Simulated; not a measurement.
# C₃H₁₁AlFN: single points with varied inputs

How do the results and run time of C₃H₁₁AlFN respond when the settings are drawn wide?

Computed with an electronic-structure code, Gaussian basis. Level: the settings change from run to run.

## Step 1: The molecule

An earlier PBE0-D4 in a triple-zeta def2 set relaxation fixed the geometry.

SMILES `C[NH2+][Al-]([CH3])([CH3])[F]`, 17 atoms, charge 0, spin multiplicity 1.

Atoms are counted from 1 here; the program's logs count them from 0.

Bond lengths: C1–N2 1.469 Å, C1–H7 1.089 Å, C1–H8 1.092 Å, C1–H9 1.089 Å, N2–Al3 2.046 Å, N2–H10 1.016 Å, N2–H11 1.016 Å, Al3–C4 1.966 Å, Al3–C5 1.966 Å, Al3–F6 1.688 Å, C4–H12 1.096 Å, C4–H13 1.096 Å, C4–H14 1.095 Å, C5–H15 1.095 Å, C5–H16 1.096 Å, C5–H17 1.096 Å. Angles: N2–C1–H7 108.9°, N2–C1–H8 112.4°, N2–C1–H9 108.9°, H7–C1–H8 109.2°, H7–C1–H9 108.2°, H8–C1–H9 109.2°, C1–N2–Al3 116.4°, C1–N2–H10 110.7°, C1–N2–H11 110.7°, Al3–N2–H10 106.3°, Al3–N2–H11 106.3°, H10–N2–H11 105.9°, N2–Al3–C4 103.3°, N2–Al3–C5 103.2°, N2–Al3–F6 94.0°, C4–Al3–C5 120.4°, C4–Al3–F6 115.1°, C5–Al3–F6 115.1° and more.

## Step 2: PBE0-DH/def2-mTZVP

Set apart from the defaults: unrestricted orbitals, relativity set to none, the search for lower states set to off.

File in.yaml:

```yaml
crystal:
  periodic: [false, false, false]
  atoms:
    - {symbol: C, position_ang: [0.128978, -1.965648, -0.371307]}
    - {symbol: N, position_ang: [-0.105434, -0.767517, -1.187904]}
    - {symbol: Al, position_ang: [-0.123144, 1.021479, -0.195752]}
    - {symbol: C, position_ang: [1.699477, 1.152389, 0.530373]}
    - {symbol: C, position_ang: [-1.665413, 0.851442, 1.012066]}
    - {symbol: F, position_ang: [-0.403970, 1.928487, -1.591180]}
    - {symbol: H, position_ang: [1.091733, -1.868348, 0.129266]}
    - {symbol: H, position_ang: [0.124366, -2.881672, -0.965432]}
    - {symbol: H, position_ang: [-0.646302, -2.029818, 0.391463]}
    - {symbol: H, position_ang: [-0.995468, -0.833252, -1.673464]}
    - {symbol: H, position_ang: [0.601200, -0.683972, -1.913128]}
    - {symbol: H, position_ang: [1.892436, 0.427255, 1.328992]}
    - {symbol: H, position_ang: [2.474277, 1.014885, -0.232317]}
    - {symbol: H, position_ang: [1.872512, 2.141715, 0.967492]}
    - {symbol: H, position_ang: [-1.876730, 1.805016, 1.507871]}
    - {symbol: H, position_ang: [-1.500899, 0.120804, 1.812051]}
    - {symbol: H, position_ang: [-2.586520, 0.566355, 0.491312]}
basis:
  gaussian: {orbitals: def2-mTZVP}
magnetization: {spin_polarized: true, initial_magnetization: 0}
hamiltonian: {xc: {name: PBE0-DH}, pseudopotentials: {relativity: none}}
scf: {lower_state_search: off}
output: {forces: true}
```

Launch:

```console
dft run in.yaml --threads 4 --pin off --events-out ev --progress --plain --max-ram 11315MiB
```

Log (excerpt; [...] marks lines left out):

```text
Functional definition: PBE0-DH
  name "PBE0-DH"
  cite "Brémond & Adamo, J. Chem. Phys. 135, 024106 (2011) doi:10.1063/1.3604569"
  cite "Perdew, Burke & Ernzerhof, Phys. Rev. Lett. 77, 3865 (1996) doi:10.1103/PhysRevLett.77.3865"
[...]
1420 factors; integrals over basis functions are off by at most 1.0e-3 eV
[...]
mean field -14084.00469285 eV, -517.5776259811 hartree, gradient 7.0e-6 eV, S^2 0.000000; 0 other end points of the search recorded, 0 dependent functions left out
10 core orbitals not correlated: weight in the atoms' cores, before any rotation towards them, 1.000 or more for the frozen orbitals, at most 0.000 for the correlated occupied ones
reference -14084.00471919 eV, -517.5776269490 hartree; 19, 19 occupied and 121, 121 virtual orbitals, 1420 factors
second order -28.33664225 eV of doubles, -0.00000000 eV of singles
[...]
Total energy: -14087.54679947 eV, -517.7077959985 hartree
Atom 0 at     0.128978    -1.965648    -0.371307 Å, force     0.008015    -0.047539     0.021723 eV/Å
Atom 1 at    -0.105434    -0.767517    -1.187904 Å, force    -0.005239     0.066685     0.007777 eV/Å
Atom 2 at    -0.123144     1.021479    -0.195752 Å, force     0.006155    -0.078097    -0.006997 eV/Å
Atom 3 at     1.699477     1.152389     0.530373 Å, force     0.045688     0.023351     0.019320 eV/Å
Atom 4 at    -1.665413     0.851442     1.012066 Å, force    -0.041973     0.015458     0.031914 eV/Å
Atom 5 at    -0.403970     1.928487    -1.591180 Å, force     0.001074    -0.010463     0.001828 eV/Å
Atom 6 at     1.091733    -1.868348     0.129266 Å, force    -0.133448    -0.018846    -0.072132 eV/Å
Atom 7 at     0.124366    -2.881672    -0.965432 Å, force     0.000734     0.121079     0.078938 eV/Å
Atom 8 at    -0.646302    -2.029818     0.391463 Å, force     0.107391     0.003758    -0.108644 eV/Å
Atom 9 at    -0.995468    -0.833252    -1.673464 Å, force     0.097968    -0.029873     0.023436 eV/Å
Atom 10 at     0.601200    -0.683972    -1.913128 Å, force    -0.079497    -0.046653     0.050166 eV/Å
Atom 11 at     1.892436     0.427255     1.328992 Å, force     0.009324     0.092978    -0.080603 eV/Å
Atom 12 at     2.474277     1.014885    -0.232317 Å, force    -0.059788     0.025057     0.105051 eV/Å
Atom 13 at     1.872512     2.141715     0.967492 Å, force     0.020067    -0.119868    -0.044330 eV/Å
Atom 14 at    -1.876730     1.805016     1.507871 Å, force    -0.010664    -0.122523    -0.040366 eV/Å
Atom 15 at    -1.500899     0.120804     1.812051 Å, force    -0.047262     0.088202    -0.072146 eV/Å
Atom 16 at    -2.586520     0.566355     0.491312 Å, force     0.081456     0.037295     0.085064 eV/Å
Dipole moment:     0.072910    -1.147504    -0.209848 e Å
Checks for a lower state left out: starts, cluster_reference, orbital_swaps, neighbouring_geometries, increment
```

Wall time 11 s (4 threads of Arm Neoverse V2, shared host); peak memory 0.91 GiB.

Largest force 0.153 eV/Å, dipole 5.61 D, ⟨S²⟩ 0.000.

## Step 3: CAM-B3LYP/6-31++G**

This run has coordinates scaled by 0.92, density fitting with def2-universal-jkfit.

File in.yaml:

```yaml
crystal:
  periodic: [false, false, false]
  atoms:
    - {symbol: C, position_ang: [0.118660, -1.808396, -0.341603]}
    - {symbol: N, position_ang: [-0.096999, -0.706116, -1.092872]}
    - {symbol: Al, position_ang: [-0.113293, 0.939761, -0.180092]}
    - {symbol: C, position_ang: [1.563519, 1.060198, 0.487943]}
    - {symbol: C, position_ang: [-1.532180, 0.783327, 0.931100]}
    - {symbol: F, position_ang: [-0.371652, 1.774208, -1.463886]}
    - {symbol: H, position_ang: [1.004395, -1.718881, 0.118925]}
    - {symbol: H, position_ang: [0.114417, -2.651138, -0.888198]}
    - {symbol: H, position_ang: [-0.594598, -1.867433, 0.360146]}
    - {symbol: H, position_ang: [-0.915830, -0.766591, -1.539587]}
    - {symbol: H, position_ang: [0.553104, -0.629255, -1.760077]}
    - {symbol: H, position_ang: [1.741041, 0.393074, 1.222673]}
    - {symbol: H, position_ang: [2.276335, 0.933695, -0.213732]}
    - {symbol: H, position_ang: [1.722711, 1.970378, 0.890092]}
    - {symbol: H, position_ang: [-1.726592, 1.660614, 1.387242]}
    - {symbol: H, position_ang: [-1.380827, 0.111140, 1.667087]}
    - {symbol: H, position_ang: [-2.379598, 0.521047, 0.452007]}
basis:
  gaussian: {orbitals: "6-31++G**", fitting: {mean_field: def2-universal-jkfit}}
hamiltonian: {xc: {name: CAM-B3LYP}}
```

The command is unchanged.

Log (excerpt; [...] marks lines left out):

```text
Functional definition: CAM-B3LYP
  name "CAM-B3LYP"
  cite "Yanai, Tew & Handy, Chem. Phys. Lett. 393, 51 (2004) doi:10.1016/j.cplett.2004.06.011"
  cite "Iikura, Tsuneda, Yanai & Hirao, J. Chem. Phys. 115, 3540 (2001) doi:10.1063/1.1383587"
  cite "Becke, Phys. Rev. A 38, 3098 (1988) doi:10.1103/PhysRevA.38.3098"
  cite "Lee, Yang & Parr, Phys. Rev. B 37, 785 (1988) doi:10.1103/PhysRevB.37.785"
  cite "Vosko, Wilk & Nusair, Can. J. Phys. 58, 1200 (1980) doi:10.1139/p80-159"
[...]
  # Exact exchange under (alpha + beta erf(omega r))/r, Becke's under what is left of 1/r.
[...]
705 factors; integrals over basis functions are off by at most 1.4e-1 eV
705 factors; integrals over basis functions are off by at most 3.1e-5 eV
[...]
mean field -14091.76499570 eV, -517.8628118505 hartree, gradient 2.2e-5 eV, S^2 0.000000; 0 other end points of the search recorded, 0 dependent functions left out
reference -14091.76518641 eV, -517.8628188592 hartree; 29, 29 occupied and 155, 155 virtual orbitals, 705 factors
Total energy: -14091.76518641 eV, -517.8628188592 hartree
```

It took 2.3 s on 4 threads of Arm Neoverse V2, shared host.

## Step 4: B2GP-PLYP/def2-SVPD

Options: multiplicity 3, density fitting with cc-pVTZ-jkfit, a point charge of 1.00 e beside it, high accuracy.

File in.yaml:

```yaml
crystal:
  periodic: [false, false, false]
  atoms:
    - {symbol: C, position_ang: [0.128978, -1.965648, -0.371307]}
    - {symbol: N, position_ang: [-0.105434, -0.767517, -1.187904]}
    - {symbol: Al, position_ang: [-0.123144, 1.021479, -0.195752]}
    - {symbol: C, position_ang: [1.699477, 1.152389, 0.530373]}
    - {symbol: C, position_ang: [-1.665413, 0.851442, 1.012066]}
    - {symbol: F, position_ang: [-0.403970, 1.928487, -1.591180]}
    - {symbol: H, position_ang: [1.091733, -1.868348, 0.129266]}
    - {symbol: H, position_ang: [0.124366, -2.881672, -0.965432]}
    - {symbol: H, position_ang: [-0.646302, -2.029818, 0.391463]}
    - {symbol: H, position_ang: [-0.995468, -0.833252, -1.673464]}
    - {symbol: H, position_ang: [0.601200, -0.683972, -1.913128]}
    - {symbol: H, position_ang: [1.892436, 0.427255, 1.328992]}
    - {symbol: H, position_ang: [2.474277, 1.014885, -0.232317]}
    - {symbol: H, position_ang: [1.872512, 2.141715, 0.967492]}
    - {symbol: H, position_ang: [-1.876730, 1.805016, 1.507871]}
    - {symbol: H, position_ang: [-1.500899, 0.120804, 1.812051]}
    - {symbol: H, position_ang: [-2.586520, 0.566355, 0.491312]}
basis:
  gaussian: {orbitals: def2-SVPD, fitting: {mean_field: cc-pVTZ-jkfit}, point_charges: [{charge: 1.00, position_ang: [6.772, 0.825, 0.839]}]}
magnetization: {spin_polarized: true, initial_magnetization: 2}
hamiltonian: {xc: {name: B2GP-PLYP}}
accuracy: high
output: {forces: true}
```

The command is unchanged.

Log (excerpt; [...] marks lines left out):

```text
Functional definition: B2GP-PLYP
  name "B2GP-PLYP"
  cite "Karton, Tarnopolsky, Lamère, Schatz & Martin, J. Phys. Chem. A 112, 12868 (2008) doi:10.1021/jp801805p"
  cite "Becke, Phys. Rev. A 38, 3098 (1988) doi:10.1103/PhysRevA.38.3098"
  cite "Lee, Yang & Parr, Phys. Rev. B 37, 785 (1988) doi:10.1103/PhysRevB.37.785"
[...]
846 factors; integrals over basis functions are off by at most 1.9e-1 eV
[...]
mean field -14060.94745256 eV, -516.7302880290 hartree, gradient 2.2e-8 eV, S^2 2.019551; 4 other end points of the search recorded, 0 dependent functions left out
10 core orbitals not correlated: weight in the atoms' cores, before any rotation towards them, 1.000 or more for the frozen orbitals, at most 0.000 for the correlated occupied ones
reference -14060.94747447 eV, -516.7302888342 hartree; 20, 18 occupied and 185, 187 virtual orbitals, 846 factors
[...]
Atom 7 at     0.124366    -2.881672    -0.965432 Å, force    -0.023720    -0.026309    -0.109764 eV/Å
Atom 8 at    -0.646302    -2.029818     0.391463 Å, force    -0.130035    -0.066191     0.094694 eV/Å
Atom 9 at    -0.995468    -0.833252    -1.673464 Å, force    -0.190095    -0.047383    -0.204304 eV/Å
Atom 10 at     0.601200    -0.683972    -1.913128 Å, force     0.311100     0.017624    -0.290795 eV/Å
Atom 11 at     1.892436     0.427255     1.328992 Å, force    -0.556956    -0.360487     0.087649 eV/Å
Atom 12 at     2.474277     1.014885    -0.232317 Å, force    -0.344077    -0.309392    -1.055338 eV/Å
Atom 13 at     1.872512     2.141715     0.967492 Å, force    -0.660247     0.442471     0.022834 eV/Å
Atom 14 at    -1.876730     1.805016     1.507871 Å, force     0.348844     0.280366    -0.129792 eV/Å
Atom 15 at    -1.500899     0.120804     1.812051 Å, force     0.407377    -0.111027    -0.080726 eV/Å
Atom 16 at    -2.586520     0.566355     0.491312 Å, force     0.274693    -0.103014    -0.846966 eV/Å
Dipole moment:    -1.710476    -0.950718     0.097489 e Å
```

It took 57 s on 4 threads of Arm Neoverse V2, shared host; peak memory 1.1 GiB.

Largest force 3.215 eV/Å, dipole 9.41 D, ⟨S²⟩ 2.020.

## Step 5: LC-wPBE/x2c-TZVPPall

Set apart from the defaults: charge +1, multiplicity 2.

in.yaml, as its differences from that of step 4:

```diff
@@ -21,6 +21,6 @@
 basis:
-  gaussian: {orbitals: def2-SVPD, fitting: {mean_field: cc-pVTZ-jkfit}, point_charges: [{charge: 1.00, position_ang: [6.772, 0.825, 0.839]}]}
-magnetization: {spin_polarized: true, initial_magnetization: 2}
-hamiltonian: {xc: {name: B2GP-PLYP}}
-accuracy: high
+  gaussian: {orbitals: x2c-TZVPPall}
+total_charge: 1
+magnetization: {spin_polarized: true, initial_magnetization: 1}
+hamiltonian: {xc: {name: LC-wPBE}}
 output: {forces: true}
```

Launched as before.

Log (excerpt; [...] marks lines left out):

```text
Functional definition: LC-wPBE
  name "LC-wPBE"
  cite "Vydrov & Scuseria, J. Chem. Phys. 125, 234109 (2006) doi:10.1063/1.2409292"
  cite "Heyd & Scuseria, J. Chem. Phys. 120, 7274 (2004) doi:10.1063/1.1668634"
  cite "Ernzerhof & Perdew, J. Chem. Phys. 109, 3313 (1998) doi:10.1063/1.476928"
  cite "Perdew, Burke & Ernzerhof, Phys. Rev. Lett. 77, 3865 (1996) doi:10.1103/PhysRevLett.77.3865"
  parent pbe
[...]
1767 factors; their error is unknown
603 factors; integrals over basis functions are off by at most 2.2e-5 eV
[...]
mean field -14102.15209506 eV, -518.2445307115 hartree, gradient 3.1e-5 eV, S^2 0.770966; 2 other end points of the search recorded, 0 dependent functions left out
[...]
reference -14102.15209507 eV, -518.2445307118 hartree; 29, 28 occupied and 322, 323 virtual orbitals, 1767 factors
Total energy: -14102.15209507 eV, -518.2445307118 hartree
Relativity: scalar
[...]
Atom 7 at     0.124366    -2.881672    -0.965432 Å, force    -0.004354     0.142316     0.056132 eV/Å
Atom 8 at    -0.646302    -2.029818     0.391463 Å, force     0.034546    -0.090178    -0.054516 eV/Å
Atom 9 at    -0.995468    -0.833252    -1.673464 Å, force     0.017897    -0.037410    -0.118474 eV/Å
Atom 10 at     0.601200    -0.683972    -1.913128 Å, force    -0.044069    -0.041979    -0.108807 eV/Å
Atom 11 at     1.892436     0.427255     1.328992 Å, force    -0.499322    -0.050773    -0.154888 eV/Å
Atom 12 at     2.474277     1.014885    -0.232317 Å, force    -0.754474    -0.129002    -0.585079 eV/Å
Atom 13 at     1.872512     2.141715     0.967492 Å, force    -0.534446     0.037028    -0.148658 eV/Å
Atom 14 at    -1.876730     1.805016     1.507871 Å, force     0.456271     0.124937    -0.290045 eV/Å
Atom 15 at    -1.500899     0.120804     1.812051 Å, force     0.438677     0.032706    -0.289501 eV/Å
Atom 16 at    -2.586520     0.566355     0.491312 Å, force     0.571718    -0.008702    -0.775389 eV/Å
Dipole moment:     0.133374    -0.701799     0.500573 e Å
```

It took 15 s on 4 threads of Arm Neoverse V2, shared host; peak memory 1.1 GiB.

Largest force 3.165 eV/Å, ⟨S²⟩ 0.771.

(Continued in part 2 of 2.)
